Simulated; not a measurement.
**ZnO: F on a O site**

Aim: put F on a O site into a supercell of ZnO (P6_3mc host), relax it, and see where its spin, its levels and any extra charge sit.

Program: an electronic-structure code. Level of theory: DFT PBE, scalar-relativistic, plane waves, PAW. These are calculated values, not measurements.

### Step 1. Starting point

Symmetry: P6_3mc, No. 186, hexagonal system. Conventional cell: a = 3.249 Å, b = 3.249 Å, c = 5.206 Å, α = 90.00°, β = 90.00°, γ = 120.00°. Around Zn (site symmetry 3m) lie 4 O at 1.97 to 1.98 Å. Around O (site symmetry 3m) lie 4 Zn at 1.97 to 1.98 Å.

As a file:

```
CELL_PARAMETERS angstrom
-4.87396 2.81398 5.20571
4.87396 -2.81398 5.20571
4.87396 8.44195 -5.20571
ATOMIC_POSITIONS crystal
Zn 0.41667 0.25000 0.16667
Zn 0.91667 0.75000 0.16667
Zn 0.75000 0.08333 0.33333
Zn 0.25000 0.58333 0.33333
Zn 0.08333 0.91667 0.50000
Zn 0.58333 0.41667 0.50000
Zn 0.41667 0.75000 0.66667
Zn 0.91667 0.25000 0.66667
Zn 0.75000 0.58333 0.83333
Zn 0.25000 0.08333 0.83333
Zn 0.08333 0.41667 0.00000
Zn 0.58333 0.91667 0.00000
Zn 0.00000 0.16667 0.16667
Zn 0.50000 0.66667 0.16667
Zn 0.33333 0.00000 0.33333
Zn 0.83333 0.50000 0.33333
Zn 0.66667 0.83333 0.50000
Zn 0.16667 0.33333 0.50000
Zn 0.00000 0.66667 0.66667
Zn 0.50000 0.16667 0.66667
Zn 0.33333 0.50000 0.83333
Zn 0.83333 0.00000 0.83333
Zn 0.66667 0.33333 0.00000
Zn 0.16667 0.83333 0.00000
O 0.18951 0.35617 0.16667
O 0.68951 0.85617 0.16667
O 0.52284 0.18951 0.33333
O 0.02284 0.68951 0.33333
O 0.85617 0.02284 0.50000
O 0.35617 0.52284 0.50000
O 0.18951 0.85617 0.66667
O 0.68951 0.35617 0.66667
O 0.52284 0.68951 0.83333
O 0.02284 0.18951 0.83333
O 0.85617 0.52284 0.00000
O 0.35617 0.02284 0.00000
O 0.60617 0.43950 0.16667
O 0.10617 0.93951 0.16667
O 0.93951 0.27284 0.33333
O 0.43950 0.77284 0.33333
O 0.27284 0.10617 0.50000
O 0.77284 0.60617 0.50000
O 0.60617 0.93951 0.66667
O 0.10617 0.43951 0.66667
O 0.93951 0.77284 0.83333
O 0.43951 0.27284 0.83333
O 0.27284 0.60617 0.00000
O 0.77284 0.10617 0.00000
```

The runs take a perfect supercell of 48 atoms; the defect goes to fractional position (0.190, 0.356, 0.167).

### Step 2. The perfect supercell

The input, input.yaml:

```yaml
crystal:
  lattice:
    - [-4.873962, 2.813983, 5.205709]
    - [4.873962, -2.813983, 5.205709]
    - [4.873962, 8.44195, -5.205709]
  atoms:
    - { symbol: Zn, position: [0.416666, 0.25, 0.166667] }
    - { symbol: Zn, position: [0.916666, 0.75, 0.166667] }
    - { symbol: Zn, position: [0.75, 0.083334, 0.333333] }
    - { symbol: Zn, position: [0.25, 0.583334, 0.333333] }
    - { symbol: Zn, position: [0.083333, 0.916667, 0.5] }
    - { symbol: Zn, position: [0.583333, 0.416667, 0.5] }
    - { symbol: Zn, position: [0.416666, 0.75, 0.666667] }
    - { symbol: Zn, position: [0.916666, 0.25, 0.666667] }
    - { symbol: Zn, position: [0.75, 0.583334, 0.833333] }
    - { symbol: Zn, position: [0.25, 0.083334, 0.833333] }
    - { symbol: Zn, position: [0.083333, 0.416667, 0.0] }
    - { symbol: Zn, position: [0.583333, 0.916667, 0.0] }
    - { symbol: Zn, position: [0.0, 0.166666, 0.166667] }
    - { symbol: Zn, position: [0.5, 0.666666, 0.166667] }
    - { symbol: Zn, position: [0.333334, 0.0, 0.333333] }
    - { symbol: Zn, position: [0.833334, 0.5, 0.333333] }
    - { symbol: Zn, position: [0.666667, 0.833333, 0.5] }
    - { symbol: Zn, position: [0.166667, 0.333333, 0.5] }
    - { symbol: Zn, position: [0.0, 0.666666, 0.666667] }
    - { symbol: Zn, position: [0.5, 0.166666, 0.666667] }
    - { symbol: Zn, position: [0.333334, 0.5, 0.833333] }
    - { symbol: Zn, position: [0.833334, 0.0, 0.833333] }
    - { symbol: Zn, position: [0.666667, 0.333333, 0.0] }
    - { symbol: Zn, position: [0.166667, 0.833333, 0.0] }
    - { symbol: O, position: [0.189505, 0.356171, 0.166667] }
    - { symbol: O, position: [0.689505, 0.856171, 0.166667] }
    - { symbol: O, position: [0.522839, 0.189505, 0.333333] }
    - { symbol: O, position: [0.022839, 0.689505, 0.333333] }
    - { symbol: O, position: [0.856172, 0.022838, 0.5] }
    - { symbol: O, position: [0.356172, 0.522838, 0.5] }
    - { symbol: O, position: [0.189505, 0.856171, 0.666667] }
    - { symbol: O, position: [0.689505, 0.356171, 0.666667] }
    - { symbol: O, position: [0.522839, 0.689505, 0.833333] }
    - { symbol: O, position: [0.022839, 0.189505, 0.833333] }
    - { symbol: O, position: [0.856172, 0.522838, 0.0] }
    - { symbol: O, position: [0.356172, 0.022838, 0.0] }
    - { symbol: O, position: [0.606171, 0.439505, 0.166667] }
    - { symbol: O, position: [0.106171, 0.939505, 0.166667] }
    - { symbol: O, position: [0.939505, 0.272839, 0.333333] }
    - { symbol: O, position: [0.439505, 0.772839, 0.333333] }
    - { symbol: O, position: [0.272838, 0.106172, 0.5] }
    - { symbol: O, position: [0.772838, 0.606172, 0.5] }
    - { symbol: O, position: [0.606171, 0.939505, 0.666667] }
    - { symbol: O, position: [0.106171, 0.439505, 0.666667] }
    - { symbol: O, position: [0.939505, 0.772839, 0.833333] }
    - { symbol: O, position: [0.439505, 0.272839, 0.833333] }
    - { symbol: O, position: [0.272838, 0.606172, 0.0] }
    - { symbol: O, position: [0.772838, 0.106172, 0.0] }
basis:
  ecutwfc: 420
  fft_grid_basis: typed
kpoints:
  mp_grid: { grid: [2, 2, 2] }
hamiltonian:
  xc: pbe
  pseudopotentials: { kind: paw }
scf:
  occupations: { method: gaussian, width: 0.05 }
output:
  forces: true
  stress: false
  eigenvalues: true
  bader: false
  write_density: true
  volumetric_format: npy
```

The run is started by

```bash
$ dft run input.yaml --threads 8 --pin off --max-ram 16384MiB --backend cpu --events-out ev --progress --plain --runs-dir out
```

What it wrote, shortened:

```text
Warning: the atoms were moved onto the symmetric positions of the space group found under crystal.symmetry.tolerance 1.0e-5 (fractional; no operation is sought that the atoms, as they stand in a round, miss by more than twice it, and no atom is moved by as much as it), and the run uses [...]
Warning: RAYON_NUM_THREADS=8 ignored (pool sized by the plan → 8); use --threads N
[...]
Pseudopotentials: kind: paw
Pseudopotential: Zn, paw, valence charge 12, recommended cutoff 420 eV (normal), Zn.paw
Pseudopotential: O, paw, valence charge 6, recommended cutoff 420 eV (normal), O.paw
Functional definition: PBE
[...]
Crystal: 48 atoms, lattice volume = 571.181 Å³
Basis set: ecut = 420 eV, 11191 PW (Γ), exchange–correlation on 108×108×150 points (8 copies of the dense FFT grid, shifted against one another)
[...]
SCF iter   1: F=—  HF=-93283.938348 eV  |F-HF|=—  |Δ(HF+E_count)|=         —  Δρ=7.28e-4  dr2=1.11e-3  ethr=1.77e-3  ⟨swp⟩=6.0  Hψ=4956  notcnv=0  defer=11
[...]
SCF iter   7: F=-93283.956282 eV  HF=-93283.956282 eV  |F-HF|=4.31e-8  |Δ(HF+E_count)|=   1.83e-6  Δρ=2.29e-6  dr2=3.05e-8  ethr=2.31e-11  ⟨swp⟩=8.0  Hψ=6428  notcnv=0
[...]
SCF converged after 7 iterations
Free energy (F): -93283.956282 eV
[...]
E sigma→0 (E₀):  -93283.956282 eV
Fermi energy:    7.627239 eV
[...]
--- Forces (eV/Å), atoms counted from 1 ---
  atom   1  Zn     0.00005793    -0.00003345    -0.07049853
  atom   2  Zn     0.00005793    -0.00003345    -0.07049853
  atom   3  Zn     0.00005793    -0.00003345    -0.07049853
  atom   4  Zn     0.00005793    -0.00003345    -0.07049853
  atom   5  Zn     0.00005793    -0.00003345    -0.07049853
  atom   6  Zn     0.00005793    -0.00003345    -0.07049853
  atom   7  Zn     0.00005793    -0.00003345    -0.07049853
  atom   8  Zn     0.00005793    -0.00003345    -0.07049853
[...]
--- Band table (eV; the first three rows and the last of 5) ---
[...]
```

Wall time 6.8 s (8 threads of Intel Xeon Platinum 8375C at 2.90GHz (Ice Lake), shared host); peak memory 3.6 GiB.

### Step 3. Relaxing the defect cell

Atoms within 3.2 Å of the site are nudged at random by about 0.03 Å, and the nearest get small starting moments, so that symmetry and spin can break.

Edit input.yaml of step 2 so:

```diff
@@ -6,6 +6,6 @@
   atoms:
-    - { symbol: Zn, position: [0.416666, 0.25, 0.166667] }
+    - { symbol: Zn, position: [0.417879409, 0.2508418742, 0.165044849], spin: 0.5 }
     - { symbol: Zn, position: [0.916666, 0.75, 0.166667] }
     - { symbol: Zn, position: [0.75, 0.083334, 0.333333] }
-    - { symbol: Zn, position: [0.25, 0.583334, 0.333333] }
+    - { symbol: Zn, position: [0.2582600834, 0.5911997842, 0.3405298501], spin: 0.5 }
     - { symbol: Zn, position: [0.083333, 0.916667, 0.5] }
@@ -16,5 +16,5 @@
     - { symbol: Zn, position: [0.25, 0.083334, 0.833333] }
-    - { symbol: Zn, position: [0.083333, 0.416667, 0.0] }
+    - { symbol: Zn, position: [0.0826813012, 0.4136803598, -0.0029118524], spin: 0.5 }
     - { symbol: Zn, position: [0.583333, 0.916667, 0.0] }
-    - { symbol: Zn, position: [0.0, 0.166666, 0.166667] }
+    - { symbol: Zn, position: [0.0001855119, 0.1690320359, 0.1658389924], spin: 0.5 }
     - { symbol: Zn, position: [0.5, 0.666666, 0.166667] }
@@ -30,3 +30,3 @@
     - { symbol: Zn, position: [0.166667, 0.833333, 0.0] }
-    - { symbol: O, position: [0.189505, 0.356171, 0.166667] }
+    - { symbol: F, position: [0.1847256583, 0.3524159757, 0.1670179803], spin: 0.5 }
     - { symbol: O, position: [0.689505, 0.856171, 0.166667] }
@@ -54,2 +54,4 @@
     - { symbol: O, position: [0.772838, 0.106172, 0.0] }
+magnetization:
+  spin_polarized: true
 basis:
@@ -67,5 +69,10 @@
   stress: false
-  eigenvalues: true
+  eigenvalues: false
   bader: false
-  write_density: true
+  write_density: false
   volumetric_format: npy
+  populations: true
+relax:
+  adjacent_minimum: "off"
+  max_steps: 30
+  f_tol: 0.05
```

The run is started by

```bash
$ dft run input.yaml --threads 8 --pin off --max-ram 16384MiB --backend cpu --events-out ev --progress --plain --runs-dir out
```

What it wrote:

```text
settings of this run that can trade accuracy for cost: output.eigenvalues: false. Do not mix this run's numbers with those of runs without the same settings; the input reference describes each key
Warning: RAYON_NUM_THREADS=8 ignored (pool sized by the plan → 8); use --threads N
Engine: dft, x86_64-unknown-linux-gnu
[... 2 set-up lines as earlier in the session ...]
Pseudopotential: F, paw, valence charge 7, recommended cutoff 420 eV (normal), F.paw
[... 2 set-up lines as earlier in the session ...]
  parameter kappa = 0.804
  parameter beta = 0.06672455060314922
  exchange = pbe_x(kappa = kappa, mu = beta*pi^2/3)
  correlation = pbe_c(beta = beta)
Crystal: 48 atoms, lattice volume = 571.181 Å³
Basis set: ecut = 420 eV, 11191 PW (Γ), exchange–correlation on 108×108×150 points (8 copies of the dense FFT grid, shifted against one another)
Bands: 266, of which v1, the nominal top of the filled ones, is band 217 counted from 1 (216 counted from 0)
Symmetry: 1 space group operations
Space group: P1 (ITA 1), of the structure as read, at distance tolerance 8.3e-5 Å
Magnetic group: BNS 1.1 (UNI 1), of the structure as read, at distance tolerance 8.3e-5 Å
k-points: 8
Non-local potential: Zn, projectors of the file, l = 0: 2, l = 1: 2, l = 2: 3, l = 3: 1
Non-local potential: F, projectors of the file, l = 0: 2, l = 1: 2, l = 2: 1
Non-local potential: O, projectors of the file, l = 0: 2, l = 1: 2, l = 2: 1
PAW form: soft (Blöchl's): semilocal exchange-correlation on the pseudo side does not see the compensation charge
PAW one-centre angular grid: Zn, 590 points (default); XC on 64 Gauss nodes
PAW one-centre angular grid: F, 110 points (default); XC on 64 Gauss nodes
PAW one-centre angular grid: O, 110 points (default); XC on 64 Gauss nodes
Initial density: superposition of atomic densities (chi_scale 0.1, normalization cell, long waves kept (reshape's long-wave potential 0.38 eV rms))
Starting moments: Σ|m| = 2.5 μB on 5 of 48 sites
Initial wavefunctions: pseudopotential atomic-orbital guess
Functional: x = pbe(κ = 0.804, μ = 0.2195149727645171), c = pbe(β = 0.06672455060314922)
SCF iter   1: F=—  HF=-93544.591699 eV  |F-HF|=—  |Δ(HF+E_count)|=         —  Δρ=7.04e-2 (↑6.67e-2 ↓7.04e-2)  dr2=8.24e1  dr2_m=2.11e0  M=0.089 μB ∫|m|=0.317 μB  β_m=0.30  ethr=3.10e-3  ⟨swp⟩=5.9  Hψ=15268  notcnv=0  defer=19
preconditioner: auto → Resta (q_TF=auto, 2.605 Å⁻¹)  ε∞=6.3  [insulator: Δε(μ)=0.431 eV  Ē_g=14.063 eV  σ=0.050 eV  W_gap=0.61  n_scr=172 (ndim 8)  ℏωp=32.3 eV  f_vac=0.000  D(μ)=8.97/eV (n_scr^D=36)  ε∞_Penn≈6.3]
spin=Collinear: Resta preconditioning applied to the charge; magnetization (m = ρ↑ − ρ↓) channel mixes plain (no charge-response kernel on spin).
SCF iter   2: F=—  HF=-93529.016165 eV  |F-HF|=—  |Δ(HF+E_count)|=    1.56e1  Δρ=3.49e-2 (↑2.76e-2 ↓3.49e-2)  dr2=1.52e1  dr2_m=1.12e0  M=0.081 μB ∫|m|=0.191 μB  β_m=0.30  ethr=3.10e-3  ⟨swp⟩=3.1  Hψ=8699  notcnv=0  defer=670
SCF iter   3: F=—  HF=-93525.652864 eV  |F-HF|=—  |Δ(HF+E_count)|=    3.36e0  Δρ=1.96e-2 (↑1.50e-2 ↓1.96e-2)  dr2=5.39e0  dr2_m=5.68e-1  M=0.089 μB ∫|m|=0.152 μB  β_m=0.30  ethr=3.10e-3  ⟨swp⟩=2.1  Hψ=5021  notcnv=0  defer=664
SCF iter   4: F=—  HF=-93523.783902 eV  |F-HF|=—  |Δ(HF+E_count)|=    1.87e0  Δρ=9.10e-3 (↑9.10e-3 ↓8.82e-3)  dr2=6.29e-1  dr2_m=2.90e-1  M=0.090 μB ∫|m|=0.118 μB  β_m=0.30  ethr=1.24e-3  ⟨swp⟩=3.6  Hψ=8144  notcnv=0  defer=672
SCF iter   5: F=—  HF=-93523.858880 eV  |F-HF|=—  |Δ(HF+E_count)|=   7.50e-2  Δρ=6.83e-3 (↑6.83e-3 ↓5.05e-3)  dr2=9.70e-2  dr2_m=1.49e-1  M=0.082 μB ∫|m|=0.099 μB  β_m=0.30  ethr=1.45e-4  ⟨swp⟩=3.1  Hψ=8392  notcnv=0  defer=672
SCF iter   6: F=—  HF=-93523.885041 eV  |F-HF|=—  |Δ(HF+E_count)|=   2.62e-2  Δρ=4.80e-3 (↑4.80e-3 ↓3.55e-3)  dr2=3.98e-2  dr2_m=7.62e-2  M=0.069 μB ∫|m|=0.082 μB  β_m=0.30  ethr=2.24e-5  ⟨swp⟩=2.0  Hψ=7715  notcnv=0  defer=672
[... 113 lines left out ...]
    - { symbol: Zn, position: [-0.000327363030012968, 0.6648763712802186, 0.6667931354940283] }
    - { symbol: Zn, position: [0.49958609095473994, 0.16478624435978892, 0.6666335172030992] }
    - { symbol: Zn, position: [0.3334778014864762, 0.4985135857675906, 0.8324607588447815] }
    - { symbol: Zn, position: [0.8316074684491381, -0.003826782344400501, 0.8316771861558729] }
    - { symbol: Zn, position: [0.6651206987921103, 0.33430886959594447, -0.0009744418390852244] }
    - { symbol: Zn, position: [0.16590409471819784, 0.8329072758158274, -0.0014640990121527753] }
    - { symbol: F, position: [0.19007568382546583, 0.3574719219209821, 0.16674241823755673] }
    - { symbol: O, position: [0.6919221801963262, 0.8611041683019756, 0.16670888996213645] }
    - { symbol: O, position: [0.5232423794487027, 0.19172366458181095, 0.33480592695893585] }
    - { symbol: O, position: [0.022072506779753115, 0.6902819361599674, 0.33209241526875716] }
    - { symbol: O, position: [0.8560870941290222, 0.022869961842837905, 0.5000596696075896] }
    - { symbol: O, position: [0.356606506870974, 0.5205255704947332, 0.5002382753856374] }
    - { symbol: O, position: [0.189085107633628, 0.8546664600398285, 0.6657223618974286] }
    - { symbol: O, position: [0.6900734153551779, 0.3556699939561102, 0.6677200995456094] }
    - { symbol: O, position: [0.522744255117408, 0.6895070487174533, 0.8333649852076477] }
    - { symbol: O, position: [0.023068135549674795, 0.18701463104103344, 0.8331912934970847] }
    - { symbol: O, position: [0.8567353741823707, 0.5248995821919138, 0.0013625334473559292] }
    - { symbol: O, position: [0.3551409561648206, 0.023602826907896973, -0.001390005619055154] }
    - { symbol: O, position: [0.6062047838136486, 0.4423154409625572, 0.16672368352759862] }
    - { symbol: O, position: [0.11009577275436483, 0.94175929517625, 0.1667107995468634] }
    - { symbol: O, position: [0.941194992719991, 0.276271817161284, 0.3343523263280389] }
    - { symbol: O, position: [0.4407150599884609, 0.7728650030949348, 0.33240687090457366] }
    - { symbol: O, position: [0.27313252135957017, 0.10511084159930484, 0.5000536861262299] }
    - { symbol: O, position: [0.7735062601844516, 0.6064777086898128, 0.5002440572545813] }
    - { symbol: O, position: [0.6055999197866728, 0.9381382865234078, 0.6660778653983105] }
    - { symbol: O, position: [0.1062354725302542, 0.43876623364083356, 0.6673227105973096] }
    - { symbol: O, position: [0.9397822875497369, 0.7717706653144034, 0.8333689066240824] }
    - { symbol: O, position: [0.4399770119092303, 0.2729464003126254, 0.8331889790739089] }
    - { symbol: O, position: [0.2749664259792105, 0.6071202738602295, 0.0009816329791620532] }
    - { symbol: O, position: [0.7735133656319153, 0.10863193593361653, -0.0009754189528169699] }
--- Löwdin populations: 48 sites ---
  site symbol       q [e]    m [muB]
     0     Zn     10.6018     0.0000
     1     Zn     10.5952    -0.0000
     2     Zn     10.6012     0.0000
     3     Zn     10.6012     0.0000
     4     Zn     10.5947     0.0000
     5     Zn     10.5892     0.0000
     6     Zn     10.5947     0.0000
     7     Zn     10.5947     0.0000
     8     Zn     10.5947     0.0000
     9     Zn     10.5892     0.0000
    10     Zn     10.6011     0.0000
    11     Zn     10.6012     0.0000
    12     Zn     10.6032     0.0000
    13     Zn     10.5900     0.0000
    14     Zn     10.5914     0.0000
    15     Zn     10.5915     0.0000
    16     Zn     10.5931     0.0000
    17     Zn     10.5900     0.0000
    18     Zn     10.5908     0.0000
    19     Zn     10.5908     0.0000
    20     Zn     10.5931     0.0000
    21     Zn     10.5900     0.0000
    22     Zn     10.5915     0.0000
    23     Zn     10.5914     0.0000
    24      F      7.7175    -0.0000
    25      O      7.2574     0.0000
    26      O      7.2581    -0.0000
    27      O      7.2584    -0.0000
    28      O      7.2599     0.0000
    29      O      7.2576    -0.0000
    30      O      7.2586     0.0000
    31      O      7.2585     0.0000
    32      O      7.2599     0.0000
    33      O      7.2576    -0.0000
    34      O      7.2584    -0.0000
    35      O      7.2581    -0.0000
    36      O      7.2580     0.0000
    37      O      7.2579     0.0000
    38      O      7.2574     0.0000
    39      O      7.2575     0.0000
    40      O      7.2589     0.0000
    41      O      7.2589     0.0000
    42      O      7.2584     0.0000
    43      O      7.2584     0.0000
    44      O      7.2589     0.0000
    45      O      7.2589     0.0000
    46      O      7.2575     0.0000
    47      O      7.2574     0.0000
  spilling = 0.009414 (of n_electrons = 433.000000)
settings of this run that can trade accuracy for cost: output.eigenvalues: false. Do not mix this run's numbers with those of runs without the same settings; the input reference describes each key
```

It took 72 s on 8 threads of Intel Xeon Platinum 8375C at 2.90GHz (Ice Lake), shared host; peak memory 6 GiB.

```tsv
step	energy from step 1 (eV)	largest force component (eV/Å)
1	0.000	2.549
2	-0.348	1.567
3	-0.612	0.176
4	-0.621	0.015
```

(Part 1 of 4 ends here.)
